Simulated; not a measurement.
# CH₅ClGeO: single points with varied inputs

How do the results and run time of CH₅ClGeO respond when the settings are drawn wide?

The runs use an electronic-structure code, Gaussian basis; the settings change from run to run.

## 1. The molecule

The structure was relaxed beforehand with PBE0-D4 in a triple-zeta def2 set.

SMILES `[CH3][GeH]([OH])[Cl]`, 9 atoms, charge 0, spin multiplicity 1.

Atoms are counted from 1 here; the program's logs count them from 0.

Bond lengths: C1–Ge2 1.936 Å, C1–H5 1.090 Å, C1–H6 1.091 Å, C1–H7 1.090 Å, Ge2–O3 1.770 Å, Ge2–Cl4 2.165 Å, Ge2–H8 1.530 Å, O3–H9 0.960 Å. Angles: Ge2–C1–H5 110.0°, Ge2–C1–H6 109.7°, Ge2–C1–H7 109.7°, H5–C1–H6 109.4°, H5–C1–H7 108.8°, H6–C1–H7 109.3°, C1–Ge2–O3 112.1°, C1–Ge2–Cl4 107.0°, C1–Ge2–H8 116.5°, O3–Ge2–Cl4 107.8°, O3–Ge2–H8 105.0°, Cl4–Ge2–H8 108.1°, Ge2–O3–H9 113.1°.

## 2. r2SCAN0/def2-TZVPP

Options: D3(BJ) with three-body dispersion.

in.yaml reads:

```yaml
crystal:
  periodic: [false, false, false]
  atoms:
    - {symbol: C, position_ang: [-0.263318, 1.169925, -0.351343]}
    - {symbol: Ge, position_ang: [-0.259619, -0.643283, 0.326066]}
    - {symbol: O, position_ang: [1.304808, -1.090014, 1.022650]}
    - {symbol: Cl, position_ang: [-0.633262, -1.950248, -1.358598]}
    - {symbol: H, position_ang: [-1.240649, 1.408126, -0.772318]}
    - {symbol: H, position_ang: [-0.038949, 1.865444, 0.458774]}
    - {symbol: H, position_ang: [0.490637, 1.272086, -1.132522]}
    - {symbol: H, position_ang: [-1.284133, -0.966349, 1.415830]}
    - {symbol: H, position_ang: [2.012886, -1.112187, 0.374461]}
basis:
  gaussian: {orbitals: def2-TZVPP}
hamiltonian: {xc: {name: r2SCAN0}, dispersion: d3bjatm}
```

Launch:

```
> dft run in.yaml --threads 4 --pin off --events-out ev --progress --plain --max-ram 10444MiB
```

Standard output:

```text
Functional definition: r2SCAN0
  name "r2SCAN0"
  cite "Bursch, Neugebauer, Ehlert & Grimme, J. Chem. Phys. 156, 134105 (2022) doi:10.1063/5.0086040"
  cite "Furness, Kaplan, Ning, Perdew & Sun, J. Phys. Chem. Lett. 11, 8208 (2020) doi:10.1021/acs.jpclett.0c02405"
  cite "Furness, Kaplan, Ning, Perdew & Sun, J. Phys. Chem. Lett. 11, 9248 (2020) doi:10.1021/acs.jpclett.0c03077"
  parent r2scan
  parameter a = 0.25
  parameter k0 = 0.174
  parameter k1 = 0.065
  parameter a1 = 4.9479
  exchange = (1 - a)*r2scan_x(k0 = k0, k1 = k1, a1 = a1) + a*exact_x
  correlation = r2scan_c
1352 factors; their error is unknown
mean field evaluation 1: about -72198.5444 eV, gradient 6.7e1 eV
mean field evaluation 2: about -72191.2708 eV, gradient 9.1e1 eV
mean field evaluation 4: about -72206.4974 eV, gradient 3.6e0 eV
mean field evaluation 8: about -72206.5259 eV, gradient 3.7e-2 eV
mean field evaluation 16: about -72206.8271 eV, gradient 3.0e-5 eV
mean field -72206.82705765 eV, -2653.5519508235 hartree, gradient 3.1e-5 eV, S^2 0.000000; 0 other end points of the search recorded, 0 dependent functions left out
reference -72206.82706625 eV, -2653.5519511394 hartree; 34, 34 occupied and 188, 188 virtual orbitals, 1352 factors
Total energy: -72206.88798735 eV, -2653.5541899486 hartree
```

It took 4.4 s on 4 threads of Arm Neoverse V2, shared host; peak memory 0.48 GiB.

## 3. B3LYP5/6-31G*

Set apart from the defaults: atoms shaken by 0.03 Å, a grid of angular degree 47.

in.yaml reads:

```yaml
crystal:
  periodic: [false, false, false]
  atoms:
    - {symbol: C, position_ang: [-0.276045, 1.218195, -0.312472]}
    - {symbol: Ge, position_ang: [-0.233555, -0.625126, 0.307375]}
    - {symbol: O, position_ang: [1.288709, -1.075334, 0.981723]}
    - {symbol: Cl, position_ang: [-0.649516, -1.984073, -1.354889]}
    - {symbol: H, position_ang: [-1.265998, 1.390867, -0.768692]}
    - {symbol: H, position_ang: [-0.019897, 1.876507, 0.448369]}
    - {symbol: H, position_ang: [0.576005, 1.305036, -1.136476]}
    - {symbol: H, position_ang: [-1.284516, -0.958535, 1.411776]}
    - {symbol: H, position_ang: [1.986787, -1.130965, 0.397788]}
basis:
  gaussian: {orbitals: "6-31G*", final_grid: {core_spheres: 20, valence_spheres: 16, degree: 47}}
hamiltonian: {xc: {name: B3LYP5}}
```

Same command.

Standard output, cut to the lines that bear on the results:

```text
Functional definition: B3LYP5
  name "B3LYP5"
  cite "Stephens, Devlin, Chabalowski & Frisch, J. Phys. Chem. 98, 11623 (1994) doi:10.1021/j100096a001"
  cite "Becke, Phys. Rev. A 38, 3098 (1988) doi:10.1103/PhysRevA.38.3098"
  cite "Lee, Yang & Parr, Phys. Rev. B 37, 785 (1988) doi:10.1103/PhysRevB.37.785"
  cite "Vosko, Wilk & Nusair, Can. J. Phys. 58, 1200 (1980) doi:10.1139/p80-159"
[...]
901 factors; integrals over basis functions are off by at most 5.7e-4 eV
[...]
mean field -72194.36380655 eV, -2653.0939347932 hartree, gradient 3.6e-5 eV, S^2 0.000000; 0 other end points of the search recorded, 0 dependent functions left out
reference -72194.36404342 eV, -2653.0939434982 hartree; 34, 34 occupied and 60, 60 virtual orbitals, 901 factors
Total energy: -72194.36404342 eV, -2653.0939434982 hartree
```

Wall time 1.8 s (4 threads of Arm Neoverse V2, shared host).

## 4. CAM-B3LYP/aug-pcseg-2

Options: atoms shaken by 0.15 Å.

in.yaml reads:

```yaml
crystal:
  periodic: [false, false, false]
  atoms:
    - {symbol: C, position_ang: [-0.061488, 1.068067, -0.358591]}
    - {symbol: Ge, position_ang: [0.087157, -0.665499, 0.450943]}
    - {symbol: O, position_ang: [1.067299, -0.737769, 1.018932]}
    - {symbol: Cl, position_ang: [-0.707559, -1.962344, -1.545896]}
    - {symbol: H, position_ang: [-1.367932, 1.375033, -0.711209]}
    - {symbol: H, position_ang: [0.131834, 1.896914, 0.637685]}
    - {symbol: H, position_ang: [0.361766, 1.371629, -0.970775]}
    - {symbol: H, position_ang: [-1.318931, -0.862679, 1.432785]}
    - {symbol: H, position_ang: [2.020622, -1.105746, 0.551137]}
basis:
  gaussian: {orbitals: aug-pcseg-2}
hamiltonian: {xc: {name: CAM-B3LYP}}
output: {forces: true}
```

Same command.

Standard output, cut to the lines that bear on the results:

```text
Functional definition: CAM-B3LYP
  name "CAM-B3LYP"
  cite "Yanai, Tew & Handy, Chem. Phys. Lett. 393, 51 (2004) doi:10.1016/j.cplett.2004.06.011"
  cite "Iikura, Tsuneda, Yanai & Hirao, J. Chem. Phys. 115, 3540 (2001) doi:10.1063/1.1383587"
  cite "Becke, Phys. Rev. A 38, 3098 (1988) doi:10.1103/PhysRevA.38.3098"
  cite "Lee, Yang & Parr, Phys. Rev. B 37, 785 (1988) doi:10.1103/PhysRevB.37.785"
  cite "Vosko, Wilk & Nusair, Can. J. Phys. 58, 1200 (1980) doi:10.1139/p80-159"
[...]
  # Exact exchange under (alpha + beta erf(omega r))/r, Becke's under what is left of 1/r.
[...]
1504 factors; their error is unknown
620 factors; integrals over basis functions are off by at most 3.2e-5 eV
[...]
mean field -72188.55339462 eV, -2652.8804060935 hartree, gradient 2.3e-5 eV, S^2 0.000000; 0 other end points of the search recorded, 0 dependent functions left out
[...]
Total energy: -72188.55355374 eV, -2652.8804119409 hartree
Atom 0 at    -0.061488     1.068067    -0.358591 Å, force   -16.870042    -3.842388    19.014195 eV/Å
Atom 1 at     0.087157    -0.665499     0.450943 Å, force  -103.825365     8.611424   -56.436244 eV/Å
Atom 2 at     1.067299    -0.737769     1.018932 Å, force   104.638817   -11.840853    53.229710 eV/Å
Atom 3 at    -0.707559    -1.962344    -1.545896 Å, force     1.071547     0.588507     1.599005 eV/Å
Atom 4 at    -1.367932     1.375033    -0.711209 Å, force     4.156767    -1.145094     1.239661 eV/Å
Atom 5 at     0.131834     1.896914     0.637685 Å, force    -0.567161    -2.446883    -2.807781 eV/Å
Atom 6 at     0.361766     1.371629    -0.970775 Å, force    12.706190     8.251451   -17.956693 eV/Å
Atom 7 at    -1.318931    -0.862679     1.432785 Å, force     1.605642     0.049080    -1.174777 eV/Å
Atom 8 at     2.020622    -1.105746     0.551137 Å, force    -2.916394     1.774755     3.292924 eV/Å
Dipole moment:     0.966967     0.302355     0.605821 e Å
```

It took 12 s on 4 threads of Arm Neoverse V2, shared host; peak memory 1.6 GiB.

Largest force 118.486 eV/Å, dipole 5.67 D.

## 5. RPA/cc-pVTZ-DK

This run has charge -1, multiplicity 2, restricted open-shell orbitals, high accuracy.

in.yaml reads:

```yaml
crystal:
  periodic: [false, false, false]
  atoms:
    - {symbol: C, position_ang: [-0.263318, 1.169925, -0.351343]}
    - {symbol: Ge, position_ang: [-0.259619, -0.643283, 0.326066]}
    - {symbol: O, position_ang: [1.304808, -1.090014, 1.022650]}
    - {symbol: Cl, position_ang: [-0.633262, -1.950248, -1.358598]}
    - {symbol: H, position_ang: [-1.240649, 1.408126, -0.772318]}
    - {symbol: H, position_ang: [-0.038949, 1.865444, 0.458774]}
    - {symbol: H, position_ang: [0.490637, 1.272086, -1.132522]}
    - {symbol: H, position_ang: [-1.284133, -0.966349, 1.415830]}
    - {symbol: H, position_ang: [2.012886, -1.112187, 0.374461]}
basis:
  gaussian: {orbitals: cc-pVTZ-DK}
total_charge: -1
magnetization: {spin_polarized: false, initial_magnetization: 1}
hamiltonian: {xc: {name: HF}}
correlation: {method: rpa}
accuracy: high
```

The command is unchanged.

Standard output, cut to the lines that bear on the results:

```text
Functional definition: HF
  name "HF"
  cite "Fock, Z. Phys. 61, 126 (1930) doi:10.1007/BF01340294"
  parent pbe
[...]
3534 factors; integrals over basis functions are off by at most 4.3e-9 eV
[...]
mean field -72756.54453339 eV, -2673.7536954449 hartree, gradient 3.3e-8 eV, S^2 0.750000; 8 other end points of the search recorded, 0 dependent functions left out
[...]
16 core orbitals not correlated: weight in the atoms' cores, before any rotation towards them, 1.000 or more for the frozen orbitals, at most 0.000 for the correlated occupied ones
reference -72756.54453339 eV, -2673.7536954449 hartree; 19, 18 occupied and 172, 173 virtual orbitals, 3534 factors
Total energy: -72783.23700123 eV, -2674.7346255454 hartree
Relativity: scalar
```

It took 68 s on 4 threads of Arm Neoverse V2, shared host; peak memory 1.4 GiB.

## 6. BHLYP/def2-TZVP

Options: multiplicity 3, D3(BJ) dispersion, the search for lower states set to off.

Edit in.yaml of step 5 so:

```diff
@@ -13,7 +13,6 @@
 basis:
-  gaussian: {orbitals: cc-pVTZ-DK}
-total_charge: -1
-magnetization: {spin_polarized: false, initial_magnetization: 1}
-hamiltonian: {xc: {name: HF}}
-correlation: {method: rpa}
-accuracy: high
+  gaussian: {orbitals: def2-TZVP}
+magnetization: {spin_polarized: true, initial_magnetization: 2}
+hamiltonian: {xc: {name: BHLYP}, dispersion: d3bj}
+scf: {lower_state_search: off}
+output: {forces: true}
```

The command is unchanged.

Standard output, cut to the lines that bear on the results:

```text
Functional definition: BHLYP
  name "BHLYP"
  cite "Becke, J. Chem. Phys. 98, 1372 (1993) doi:10.1063/1.464304"
  cite "Becke, Phys. Rev. A 38, 3098 (1988) doi:10.1103/PhysRevA.38.3098"
  cite "Lee, Yang & Parr, Phys. Rev. B 37, 785 (1988) doi:10.1103/PhysRevB.37.785"
[...]
1367 factors; their error is unknown
[...]
mean field -72200.77130681 eV, -2653.3294060848 hartree, gradient 7.7e-6 eV, S^2 2.012605; 0 other end points of the search recorded, 0 dependent functions left out
[...]
reference -72200.77148083 eV, -2653.3294124800 hartree; 35, 33 occupied and 142, 144 virtual orbitals, 1367 factors
Total energy: -72201.05011397 eV, -2653.3396520589 hartree
Atom 0 at    -0.263318     1.169925    -0.351343 Å, force    -0.003874     2.371652    -0.145978 eV/Å
Atom 1 at    -0.259619    -0.643283     0.326066 Å, force     0.648110     1.198912     3.340688 eV/Å
Atom 2 at     1.304808    -1.090014     1.022650 Å, force     1.183206     0.289137     0.286164 eV/Å
Atom 3 at    -0.633262    -1.950248    -1.358598 Å, force    -1.083806    -3.980730    -5.321239 eV/Å
Atom 4 at    -1.240649     1.408126    -0.772318 Å, force     0.238963    -0.197934     0.170880 eV/Å
Atom 5 at    -0.038949     1.865444     0.458774 Å, force     0.003912    -0.024152    -0.176096 eV/Å
Atom 6 at     0.490637     1.272086    -1.132522 Å, force    -0.185851    -0.203410     0.274510 eV/Å
Atom 7 at    -1.284133    -0.966349     1.415830 Å, force    -0.423268     0.567331     1.159809 eV/Å
Atom 8 at     2.012886    -1.112187     0.374461 Å, force    -0.377392    -0.020805     0.411262 eV/Å
Dipole moment:    -0.016520     0.274148    -0.430834 e Å
Checks for a lower state left out: stability, starts, cluster_reference, orbital_swaps, neighbouring_geometries, increment
```

Run time: 6.5 s. Hardware: 4 threads of Arm Neoverse V2, shared host; peak memory 0.56 GiB.

Largest force 6.733 eV/Å, dipole 2.45 D, ⟨S²⟩ 2.013.

(Part 1 of 2 ends here.)
